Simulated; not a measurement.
# Sc4Al: further runs on a relaxed guess, part 2 of 3

The task, for Sc4Al: compute bands, density of states and charges, tighten the relaxation, test it by its phonons and see how the gap depends on the functional.

DFT PBE, scalar-relativistic, plane waves, PAW. Earlier steps stand in the parts before.

### Step 5. Tight relaxation for the response runs, on the response runs' mesh and smearing

The input, input.yaml:

```yaml
crystal:
  lattice:
    - [-3.5345512958, 3.5345512958, 2.2365015554]
    - [3.5345512958, -3.5345512958, 2.2365015554]
    - [3.5345512958, 3.5345512958, -2.2365015554]
  atoms:
    - { symbol: Sc, position: [0.1991412316, 0.3915541441, 0.5906953757] }
    - { symbol: Sc, position: [0.6084458559, 0.1991412316, 0.8075870876] }
    - { symbol: Sc, position: [0.3915541441, 0.8008587684, 0.1924129124] }
    - { symbol: Sc, position: [0.8008587684, 0.6084458559, 0.4093046243] }
    - { symbol: Al, position: [0.0, 0.0, 0.0] }
basis:
  ecutwfc: 420
kpoints:
  mp_grid: { grid: [10, 10, 10] }
hamiltonian:
  xc: pbe
scf:
  occupations: { method: fermi_dirac, width: 0.15 }
output:
  forces: true
  stress: true
  eigenvalues: true
relax:
  adjacent_minimum: "off"
  f_tol: 0.001
  max_steps: 60
  cell: { stress_tol: 0.01 }
```

Run with:

```
dft run input.yaml --threads 1 --pin off --max-ram 2560MiB --backend cpu --events-out ev --progress --plain --runs-dir out
```

Output:

```text
Warning: RAYON_NUM_THREADS=1 ignored (pool sized by the plan → 1); use --threads N
band count auto-derived: 30 (N_el = 47.0; filled up to band 24; 29 by the electrons, moments and atoms)
Engine: dft, x86_64-unknown-linux-gnu
Pseudopotentials: kind: paw
Pseudopotential: Sc, paw, valence charge 11, recommended cutoff 420 eV (normal), Sc.paw
Pseudopotential: Al, paw, valence charge 3, recommended cutoff 420 eV (normal), Al.paw
Functional definition: PBE
  parameter kappa = 0.804
  parameter beta = 0.06672455060314922
  exchange = pbe_x(kappa = kappa, mu = beta*pi^2/3)
  correlation = pbe_c(beta = beta)
Crystal: 5 atoms, lattice volume = 111.763 Å³
Basis set: ecut = 420 eV, 2163 PW (Γ), exchange–correlation on 80×80×80 points (8 copies of the dense FFT grid, shifted against one another)
Bands: 30, of which v1, the nominal top of the filled ones, is band 24 counted from 1 (23 counted from 0)
Symmetry: 8 space group operations
Space group: I4/m (ITA 87), of the structure as read, at distance tolerance 4.8e-5 Å
k-points: 144 of 1000
Non-local potential: Sc, projectors of the file, l = 0: 3, l = 1: 2, l = 2: 3, l = 3: 1
Non-local potential: Al, projectors of the file, l = 0: 2, l = 1: 2, l = 2: 1
PAW form: soft (Blöchl's): semilocal exchange-correlation on the pseudo side does not see the compensation charge
PAW one-centre angular grid: Sc, 590 points (default); XC on 64 Gauss nodes
PAW one-centre angular grid: Al, 110 points (default); XC on 64 Gauss nodes
Initial density: superposition of atomic densities (neutral atoms: chi_scale 0, normalization atom), corrected by the library's trained network
Initial wavefunctions: pseudopotential atomic-orbital guess
Functional: x = pbe(κ = 0.804, μ = 0.2195149727645171), c = pbe(β = 0.06672455060314922)
SCF iter   1: F=—  HF=-9081.695596 eV  |F-HF|=—  |Δ(HF+E_count)|=         —  Δρ=2.35e-3  dr2=1.06e-2  ethr=1.77e-3  ⟨swp⟩=5.7  Hψ=18583  notcnv=0
preconditioner: auto → Kerker (q_TF=auto, 2.362 Å⁻¹)  [metal: Δε(μ)=0.003 eV  Ē_g=2.804 eV  σ=0.150 eV  W_gap=0.01  n_scr=16 (ndim 8)  ℏωp=13.6 eV  f_vac=0.000  D(μ)=7.34/eV (n_scr^D=70)]
SCF iter   2: F=—  HF=-9081.695669 eV  |F-HF|=—  |Δ(HF+E_count)|=   7.25e-5  Δρ=1.29e-3  dr2=3.29e-3  ethr=2.25e-5  ⟨swp⟩=1.6  Hψ=5725  notcnv=0
SCF iter   3: F=—  HF=-9081.695275 eV  |F-HF|=—  |Δ(HF+E_count)|=   3.94e-4  Δρ=3.14e-4  dr2=1.74e-4  ethr=7.01e-6  ⟨swp⟩=2.0  Hψ=5413  notcnv=0
SCF iter   4: F=—  HF=-9081.695240 eV  |F-HF|=—  |Δ(HF+E_count)|=   3.48e-5  Δρ=1.06e-4  dr2=2.36e-5  ethr=3.71e-7  ⟨swp⟩=2.9  Hψ=8473  notcnv=0
SCF iter   5: F=—  HF=-9081.695218 eV  |F-HF|=—  |Δ(HF+E_count)|=   2.21e-5  Δρ=4.02e-5  dr2=2.50e-6  ethr=5.01e-8  ⟨swp⟩=2.0  Hψ=5148  notcnv=0
SCF iter   6: F=-9081.695218 eV  HF=-9081.695218 eV  |F-HF|=1.05e-8  |Δ(HF+E_count)|=   5.04e-7  Δρ=6.36e-6  dr2=5.31e-8  ethr=2.13e-10  ⟨swp⟩=3.5  Hψ=16878  notcnv=0
SCF 1 converged in 6 iterations: F = -9081.695218 eV  dr2 = 5.31e-8
relax step   1: F+E_penalty+E_count = -9081.69521775 eV  Δ(F+E_penalty+E_count) = +0.000e0 eV  max|allowed force component| = 3.460e-2 eV/Å  Δτ_max = 0.0000 Å  P = +0.444 GPa  Ω = 111.763 Å³  (6 SCF iters, dr2 threshold 1.00e-7 eV, accepted)
Crystal: 5 atoms, lattice volume = 113.002 Å³
Basis set: ecut = 420 eV, 2243 PW (Γ), exchange–correlation on 80×80×80 points (8 copies of the dense FFT grid, shifted against one another)
Initial density: handed on by an earlier stage of this run
Initial wavefunctions: those handed on with the density
iter 1 solved again at ethr=9.85e-6 eV; its pass at ethr=3.10e-3 eV (dr2=4.63e-3 eV) is discarded
SCF iter   1: F=—  HF=-9081.696861 eV  |F-HF|=—  |Δ(HF+E_count)|=         —  Δρ=1.09e-3  dr2=4.48e-3  ethr=9.85e-6  ⟨swp⟩=1.6  Hψ=21326  notcnv=0
preconditioner: auto → Kerker (q_TF=auto, 2.357 Å⁻¹)  [metal: Δε(μ)=0.005 eV  Ē_g=2.780 eV  σ=0.150 eV  W_gap=0.01  n_scr=16 (ndim 8)  ℏωp=13.5 eV  f_vac=0.000  D(μ)=7.48/eV (n_scr^D=70)]
SCF iter   2: F=—  HF=-9081.696231 eV  |F-HF|=—  |Δ(HF+E_count)|=   6.30e-4  Δρ=5.93e-4  dr2=1.53e-3  ethr=9.52e-6  ⟨swp⟩=1.0  Hψ=4320  notcnv=0
SCF iter   3: F=—  HF=-9081.695909 eV  |F-HF|=—  |Δ(HF+E_count)|=   3.22e-4  Δρ=6.66e-5  dr2=8.72e-6  ethr=3.25e-6  ⟨swp⟩=2.0  Hψ=5300  notcnv=0
SCF iter   4: F=—  HF=-9081.695885 eV  |F-HF|=—  |Δ(HF+E_count)|=   2.39e-5  Δρ=2.20e-5  dr2=8.83e-7  ethr=1.85e-8  ⟨swp⟩=2.0  Hψ=6123  notcnv=0
iter 5 did not close the SCF: its close was put off for the readings that it lacked (scf_convergence_deferred on its scf_iter line)
SCF iter   5: F=-9081.695885 eV  HF=-9081.695885 eV  |F-HF|=2.79e-8  |Δ(HF+E_count)|=   2.03e-7  Δρ=5.40e-6  dr2=5.94e-8  ethr=1.88e-9  ⟨swp⟩=2.0  Hψ=5368  notcnv=0
SCF iter   6: F=-9081.695885 eV  HF=-9081.695885 eV  |F-HF|=8.48e-10  |Δ(HF+E_count)|=   1.37e-8  Δρ=1.14e-6  dr2=2.24e-9  ethr=1.26e-10  ⟨swp⟩=2.1  Hψ=12133  notcnv=0
SCF 2 converged in 6 iterations: F = -9081.695885 eV  dr2 = 2.24e-9
relax step   2: F+E_penalty+E_count = -9081.69588508 eV  Δ(F+E_penalty+E_count) = -6.673e-4 eV  max|allowed force component| = 2.950e-2 eV/Å  Δτ_max = 0.0087 Å  P = -0.233 GPa  Ω = 113.002 Å³  energy of the carried Pulay correction = -2.324e-4 eV  (6 SCF iters, dr2 threshold 5.00e-7 eV, accepted)
Crystal: 5 atoms, lattice volume = 112.601 Å³
iter 1 solved again at ethr=1.39e-6 eV; its pass at ethr=3.10e-3 eV (dr2=6.54e-4 eV) is discarded
SCF iter   1: F=—  HF=-9081.696817 eV  |F-HF|=—  |Δ(HF+E_count)|=         —  Δρ=4.35e-4  dr2=6.55e-4  ethr=1.39e-6  ⟨swp⟩=2.8  Hψ=22295  notcnv=0
preconditioner: auto → Kerker (q_TF=auto, 2.359 Å⁻¹)  [metal: Δε(μ)=0.003 eV  Ē_g=2.780 eV  σ=0.150 eV  W_gap=0.00  n_scr=16 (ndim 8)  ℏωp=13.6 eV  f_vac=0.000  D(μ)=7.41/eV (n_scr^D=70)]
SCF iter   2: F=—  HF=-9081.696723 eV  |F-HF|=—  |Δ(HF+E_count)|=   9.37e-5  Δρ=2.35e-4  dr2=2.15e-4  ethr=1.39e-6  ⟨swp⟩=1.0  Hψ=4320  notcnv=0
SCF iter   3: F=—  HF=-9081.696677 eV  |F-HF|=—  |Δ(HF+E_count)|=   4.62e-5  Δρ=2.70e-5  dr2=1.21e-6  ethr=4.57e-7  ⟨swp⟩=2.0  Hψ=5280  notcnv=0
SCF iter   4: F=—  HF=-9081.696658 eV  |F-HF|=—  |Δ(HF+E_count)|=   1.90e-5  Δρ=8.22e-6  dr2=7.97e-8  ethr=2.57e-9  ⟨swp⟩=2.0  Hψ=6065  notcnv=0
iter 5 did not close the SCF: its close was put off for the readings that it lacked (scf_convergence_deferred on its scf_iter line)
SCF iter   5: F=-9081.696658 eV  HF=-9081.696658 eV  |F-HF|=2.90e-9  |Δ(HF+E_count)|=   1.12e-8  Δρ=1.96e-6  dr2=6.01e-9  ethr=1.70e-10  ⟨swp⟩=2.6  Hψ=7111  notcnv=0
SCF iter   6: F=-9081.696658 eV  HF=-9081.696658 eV  |F-HF|=2.00e-11  |Δ(HF+E_count)|=   1.19e-9  Δρ=3.48e-7  dr2=1.40e-10  ethr=1.28e-11  ⟨swp⟩=1.0  Hψ=12998  notcnv=0
SCF 3 converged in 6 iterations: F = -9081.696658 eV  dr2 = 1.40e-10
relax step   3: F+E_penalty+E_count = -9081.69665804 eV  Δ(F+E_penalty+E_count) = -7.730e-4 eV  max|allowed force component| = 3.106e-3 eV/Å  Δτ_max = 0.0047 Å  P = -0.018 GPa  Ω = 112.601 Å³  energy of the carried Pulay correction = -1.574e-4 eV  (6 SCF iters, dr2 threshold 2.15e-7 eV, accepted)
Crystal: 5 atoms, lattice volume = 112.568 Å³
iter 1 solved again at ethr=2.80e-8 eV; its pass at ethr=3.10e-3 eV (dr2=1.32e-5 eV) is discarded
SCF iter   1: F=—  HF=-9081.696712 eV  |F-HF|=—  |Δ(HF+E_count)|=         —  Δρ=6.45e-5  dr2=1.21e-5  ethr=2.80e-8  ⟨swp⟩=2.0  Hψ=22521  notcnv=0
preconditioner: auto → Kerker (q_TF=auto, 2.359 Å⁻¹)  [metal: Δε(μ)=0.001 eV  Ē_g=2.782 eV  σ=0.150 eV  W_gap=0.00  n_scr=16 (ndim 8)  ℏωp=13.6 eV  f_vac=0.000  D(μ)=7.42/eV (n_scr^D=70)]
SCF iter   2: F=—  HF=-9081.696696 eV  |F-HF|=—  |Δ(HF+E_count)|=   1.69e-5  Δρ=3.68e-5  dr2=4.56e-6  ethr=2.57e-8  ⟨swp⟩=1.0  Hψ=4320  notcnv=0
SCF iter   3: F=—  HF=-9081.696691 eV  |F-HF|=—  |Δ(HF+E_count)|=   4.99e-6  Δρ=6.58e-6  dr2=1.17e-7  ethr=9.70e-9  ⟨swp⟩=2.0  Hψ=5440  notcnv=0
SCF iter   4: F=—  HF=-9081.696690 eV  |F-HF|=—  |Δ(HF+E_count)|=   3.39e-8  Δρ=2.25e-6  dr2=8.66e-9  ethr=2.48e-10  ⟨swp⟩=2.0  Hψ=5510  notcnv=0
iter 5 did not close the SCF: its close was put off for the readings that it lacked (scf_convergence_deferred on its scf_iter line)
SCF iter   5: F=-9081.696690 eV  HF=-9081.696690 eV  |F-HF|=1.76e-10  |Δ(HF+E_count)|=   2.02e-9  Δρ=4.52e-7  dr2=3.60e-10  ethr=1.84e-11  ⟨swp⟩=2.6  Hψ=7502  notcnv=0
SCF iter   6: F=-9081.696690 eV  HF=-9081.696690 eV  |F-HF|=0.00e0  |Δ(HF+E_count)|=  4.91e-11  Δρ=1.01e-7  dr2=1.07e-11  ethr=1.00e-12  ⟨swp⟩=1.1  Hψ=12104  notcnv=0
SCF 4 converged in 6 iterations: F = -9081.696690 eV  dr2 = 1.07e-11
relax step   4: F+E_penalty+E_count = -9081.69669047 eV  Δ(F+E_penalty+E_count) = -3.243e-5 eV  max|allowed force component| = 2.431e-3 eV/Å  Δτ_max = 0.0010 Å  P = -0.002 GPa  Ω = 112.568 Å³  energy of the carried Pulay correction = -1.512e-4 eV  (6 SCF iters, dr2 threshold 6.20e-9 eV, accepted)
Crystal: 5 atoms, lattice volume = 112.558 Å³
Basis set: ecut = 420 eV, 2219 PW (Γ), exchange–correlation on 80×80×80 points (8 copies of the dense FFT grid, shifted against one another)
iter 1 solved again at ethr=7.39e-8 eV; its pass at ethr=3.10e-3 eV (dr2=3.47e-5 eV) is discarded
SCF iter   1: F=—  HF=-9081.696730 eV  |F-HF|=—  |Δ(HF+E_count)|=         —  Δρ=9.96e-5  dr2=3.28e-5  ethr=7.39e-8  ⟨swp⟩=2.0  Hψ=22511  notcnv=0
preconditioner: auto → Kerker (q_TF=auto, 2.359 Å⁻¹)  [metal: Δε(μ)=0.002 eV  Ē_g=2.782 eV  σ=0.150 eV  W_gap=0.00  n_scr=16 (ndim 8)  ℏωp=13.6 eV  f_vac=0.000  D(μ)=7.42/eV (n_scr^D=70)]
SCF iter   2: F=—  HF=-9081.696711 eV  |F-HF|=—  |Δ(HF+E_count)|=   1.97e-5  Δρ=5.53e-5  dr2=1.17e-5  ethr=6.98e-8  ⟨swp⟩=1.0  Hψ=4320  notcnv=0
SCF iter   3: F=—  HF=-9081.696703 eV  |F-HF|=—  |Δ(HF+E_count)|=   7.58e-6  Δρ=9.09e-6  dr2=2.39e-7  ethr=2.49e-8  ⟨swp⟩=2.0  Hψ=5298  notcnv=0
SCF iter   4: F=—  HF=-9081.696704 eV  |F-HF|=—  |Δ(HF+E_count)|=   7.82e-7  Δρ=3.33e-6  dr2=2.12e-8  ethr=5.08e-10  ⟨swp⟩=2.0  Hψ=5460  notcnv=0
SCF iter   5: F=—  HF=-9081.696704 eV  |F-HF|=—  |Δ(HF+E_count)|=   5.47e-9  Δρ=7.37e-7  dr2=1.12e-9  ethr=4.52e-11  ⟨swp⟩=2.8  Hψ=8169  notcnv=0
SCF iter   6: F=-9081.696704 eV  HF=-9081.696704 eV  |F-HF|=0.00e0  |Δ(HF+E_count)|=  2.09e-10  Δρ=1.51e-7  dr2=2.30e-11  ethr=2.16e-12  ⟨swp⟩=3.5  Hψ=12065  notcnv=0
SCF 5 converged in 6 iterations: F = -9081.696704 eV  dr2 = 2.30e-11
relax step   5: F+E_penalty+E_count = -9081.69670398 eV  Δ(F+E_penalty+E_count) = -1.351e-5 eV  max|allowed force component| = 2.351e-4 eV/Å  Δτ_max = 0.0012 Å  P = +0.000 GPa  Ω = 112.558 Å³  energy of the carried Pulay correction = -1.494e-4 eV  (6 SCF iters, dr2 threshold 1.02e-9 eV, accepted)
Initial wavefunctions: pseudopotential atomic-orbital guess (no wavefunctions were taken with the density)
iter 1 solved again at ethr=1.09e-6 eV; its pass at ethr=3.10e-3 eV (dr2=5.11e-4 eV) is discarded
SCF iter   1: F=—  HF=-9081.696868 eV  |F-HF|=—  |Δ(HF+E_count)|=         —  Δρ=1.12e-5  dr2=1.41e-8  ethr=1.09e-6  ⟨swp⟩=2.9  Hψ=27389  notcnv=0
eigensolver tolerance schedule: the retry pair's looser diagonalisation over-reported the residual by 36173.92 of it (diagonalisation noise at an unbounded share of the residual, at the tolerance the schedule requests for it); recorded, not acted on — ethr = c·dr2/N_el stays at c = 1.0e-1
SCF iter   2: F=—  HF=-9081.696850 eV  |F-HF|=—  |Δ(HF+E_count)|=   1.81e-5  Δρ=7.07e-6  dr2=6.24e-9  ethr=3.01e-11  ⟨swp⟩=3.0  Hψ=11804  notcnv=0
SCF iter   3: F=—  HF=-9081.696850 eV  |F-HF|=—  |Δ(HF+E_count)|=   5.04e-8  Δρ=9.71e-7  dr2=1.98e-10  ethr=1.33e-11  ⟨swp⟩=2.0  Hψ=7732  notcnv=0
iter 4 did not close the SCF: its close was put off for the readings that it lacked (scf_convergence_deferred on its scf_iter line)
SCF iter   4: F=-9081.696850 eV  HF=-9081.696850 eV  |F-HF|=1.82e-12  |Δ(HF+E_count)|=   1.05e-9  Δρ=7.39e-8  dr2=1.69e-12  ethr=1.00e-12  ⟨swp⟩=2.0  Hψ=4995  notcnv=0
iter 5 did not close the SCF: its close was put off for the readings that it lacked (scf_convergence_deferred on its scf_iter line)
SCF iter   5: F=-9081.696850 eV  HF=-9081.696850 eV  |F-HF|=1.82e-12  |Δ(HF+E_count)|=  5.46e-12  Δρ=1.93e-8  dr2=2.62e-13  ethr=1.00e-12  ⟨swp⟩=1.0  Hψ=4320  notcnv=0
iter 6 did not close the SCF: its close was put off for the readings that it lacked (scf_convergence_deferred on its scf_iter line)
SCF iter   6: F=-9081.696850 eV  HF=-9081.696850 eV  |F-HF|=1.82e-12  |Δ(HF+E_count)|=    0.00e0  Δρ=4.03e-9  dr2=1.94e-14  ethr=1.00e-12  ⟨swp⟩=1.0  Hψ=4320  notcnv=0
iter 7 did not close the SCF: its close was put off for the readings that it lacked (scf_convergence_deferred on its scf_iter line)
SCF iter   7: F=-9081.696850 eV  HF=-9081.696850 eV  |F-HF|=1.82e-12  |Δ(HF+E_count)|=  1.82e-12  Δρ=1.23e-9  dr2=9.76e-16  ethr=1.00e-12  ⟨swp⟩=1.0  Hψ=4320  notcnv=0
SCF iter   8: F=-9081.696850 eV  HF=-9081.696850 eV  |F-HF|=3.64e-12  |Δ(HF+E_count)|=  1.82e-12  Δρ=5.05e-10  dr2=9.28e-17  ethr=1.00e-12  ⟨swp⟩=2.0  Hψ=9941  notcnv=0
SCF 6 converged in 8 iterations: F = -9081.696850 eV  dr2 = 9.28e-17
relax step   6: F+E_penalty+E_count = -9081.69685015 eV  Δ(F+E_penalty+E_count) = -1.462e-4 eV  max|allowed force component| = 2.380e-4 eV/Å  Δτ_max = 0.0000 Å  P = +0.001 GPa  Ω = 112.558 Å³  stress off target by 1.22e-3 GPa  SCF on the basis re-selected at this cell (its energy is not comparable with the rows above)  (8 SCF iters)
basis re-selected at this cell: Δ(F+E_penalty+E_count) = -1.462e-4 eV, ΔP = +0.000 GPa vs the last step (what re-selecting the basis moved, of the pressure what is left beyond the Pulay correction that the steps carried, after the strain that the cell walked since its last selection, with what the two solves' SCF thresholds leave and, on support functions, any second-order correction that the steps lacked; it is no measure of the basis error at this ecutwfc). This SCF's stress stands 1.22e-3 GPa from its target on what of the cell is left free (relax.cell.stress_tol is 1.00e-2 GPa) and its largest allowed force component is 2.38e-4 eV/Å (relax.f_tol is 1.00e-3 eV/Å): within both
SCF converged after 8 iterations
Free energy (F): -9081.696850 eV
Harris-Foulkes:  -9081.696850 eV  (|F-HF|=3.64e-12)
Internal energy: -9081.159571 eV  (E = F + TS)
E sigma→0 (E₀):  -9081.428211 eV
Entropy (-TS):   -0.537279 eV (-107.456 meV/atom)
Fermi energy:    9.237287 eV
--- Per-component energies (eV) ---
  E_band       = -657.524436
  E_kinetic    = 1065.950677
  E_local      = -3567.362499  (includes V_loc(G=0)·N_el)
  E_nonlocal   = 344.549870
  E_hartree    = 1256.504771
  E_xc         = -456.328284
  E_vxc        = -544.631547  (∫ρ·V_xc dr)
  E_paw        = -4290.044988  (= ΣΔE_a)
  E_vpaw       = -469.040518  (= ΣTr[D̂ρ^β])
  E_aug_tail   = 0.000039  (compensation charges beyond the density's cutoff)
  E_ewald      = -3434.429156
  E_smearing   = -0.537279  (= −TS)
  E_closure    = -0.000000  (closes the sum)
  Σ components = -9081.696850   (vs F -9081.696850, Δ=0.00e0)
--- Forces (eV/Å), atoms counted from 1 ---
  atom   1  Sc    -0.00023803     0.00012062     0.00000000
  atom   2  Sc     0.00012062     0.00023803     0.00000000
  atom   3  Sc    -0.00012062    -0.00023803     0.00000000
  atom   4  Sc     0.00023803    -0.00012062     0.00000000
  atom   5  Al    -0.00000000     0.00000000     0.00000000
  max |Σ_I F_I| component: 1.73e-18 eV/Å
--- Stress (GPa, compression-positive) ---
        0.001219      -0.000000       0.000000
        0.000000       0.001219      -0.000000
        0.000000       0.000000      -0.000624
  P = ⅓ Tr σ = 0.0006 GPa (0.006 kbar)
--- Band table (eV; the first three rows and the last of 144) ---
  k-point 0: bands = ["-40.1041", "-40.0268", "-40.0153", "-40.0153", "-18.8768", "-18.8177", "-18.7797", "-18.7797", "-18.7507", "-18.7507", "-18.7250", "-18.6528", "-18.5950", "-18.5302", "-18.5097", "-18.5097", "2.7421", "7.5916", "7.5916", "7.6279", "8.2730", "8.8254", "9.1786", "9.1786", "9.2827", "9.8125", "9.8125", "10.2605", "10.4334", "11.6236"]
  k-point 1: bands = ["-40.1025", "-40.0295", "-40.0152", "-40.0144", "-18.8740", "-18.8234", "-18.7927", "-18.7799", "-18.7539", "-18.7400", "-18.7096", "-18.6484", "-18.5966", "-18.5324", "-18.5177", "-18.5094", "2.8021", "7.0852", "7.6021", "8.0212", "8.3037", "8.6552", "9.2061", "9.2422", "9.3093", "9.8035", "9.8822", "10.2593", "10.4746", "11.5525"]
  k-point 2: bands = ["-40.0979", "-40.0359", "-40.0149", "-40.0129", "-18.8726", "-18.8260", "-18.8140", "-18.7803", "-18.7590", "-18.7182", "-18.6812", "-18.6384", "-18.6009", "-18.5403", "-18.5389", "-18.5088", "2.9760", "6.5055", "7.6313", "8.1700", "8.3910", "8.5209", "9.1605", "9.3078", "9.3956", "9.7840", "10.0309", "10.2812", "10.5935", "11.3868"]
  k-point 143: bands = ["-40.0542", "-40.0542", "-40.0396", "-40.0139", "-18.9164", "-18.8089", "-18.7873", "-18.7643", "-18.7643", "-18.6676", "-18.6146", "-18.6146", "-18.6022", "-18.6022", "-18.5806", "-18.5590", "4.2952", "6.2034", "6.2034", "7.1440", "7.9415", "8.9226", "8.9431", "9.2821", "10.0637", "10.0637", "10.3076", "10.3076", "10.3208", "10.7144"]
--- Relaxed structure (5 steps of the walk, 5 accepted, 1 SCFs on fresh bases) ---
  F+E_penalty+E_count = -9081.69685015 eV   max|allowed force component| = 2.380e-4 eV/Å   (the final SCF, on the basis selected at the relaxed cell)
  cell:  # Å, volume = 112.5579 Å³
    - [-3.547967603338907, 3.547967603338907, 2.23540686104511]
    - [3.547967603338907, -3.547967603338907, 2.23540686104511]
    - [3.547967603338907, 3.547967603338907, -2.23540686104511]
  atoms:
    - { symbol: Sc, position: [0.20014564958694775, 0.3917417853047609, 0.5918874348917085] }
    - { symbol: Sc, position: [0.6082582146952391, 0.2001456495869477, 0.8084038642821868] }
    - { symbol: Sc, position: [0.39174178530476084, 0.7998543504130523, 0.19159613571781314] }
    - { symbol: Sc, position: [0.7998543504130524, 0.6082582146952392, 0.4081125651082914] }
    - { symbol: Al, position: [-4.9079029579741196e-20, -2.1472075441136747e-20, -7.055110502087793e-20] }
```

Wall time 50 s (1 thread of AMD EPYC 9R45 (Zen 5), shared host); peak memory 0.71 GiB.

The steps of the relaxation:

| step | energy from step 1 (eV/cell) | largest force component (eV/Å) | pressure (GPa) | volume (Å³) |
| --- | --- | --- | --- | --- |
| 1 | 0.0000 | 0.0346 | 0.44 | 111.76 |
| 2 | -0.0007 | 0.0295 | -0.23 | 113.00 |
| 3 | -0.0014 | 0.0031 | -0.02 | 112.60 |
| 4 | -0.0015 | 0.0024 | 0.00 | 112.57 |
| 5 | -0.0015 | 0.0002 | 0.00 | 112.56 |
| 6 | -0.0016 | 0.0002 | 0.00 | 112.56 |

Step 1 is the start. Step 6 repeats the geometry before it on a plane-wave basis chosen anew for that cell, so its energy need not be comparable with the rows above.

Lengths and angles in the start's conventional setting:

|  | before | after | change |
| --- | --- | --- | --- |
| a (Å) | 7.069 | 7.096 | +0.4 % |
| b (Å) | 7.069 | 7.096 | +0.4 % |
| c (Å) | 4.473 | 4.471 | 0.0 % |
| volume (Å³/atom) | 22.35 | 22.51 | +0.7 % |
| shortest distance (Å) | 3.086 | 3.089 | +0.1 % |
| space group (0.01 Å) | I4/m | I4/m | same |

Forces and stress were held to the start's 8 operations: a distortion of lower symmetry was not tested.

[end of part 2 of 3]
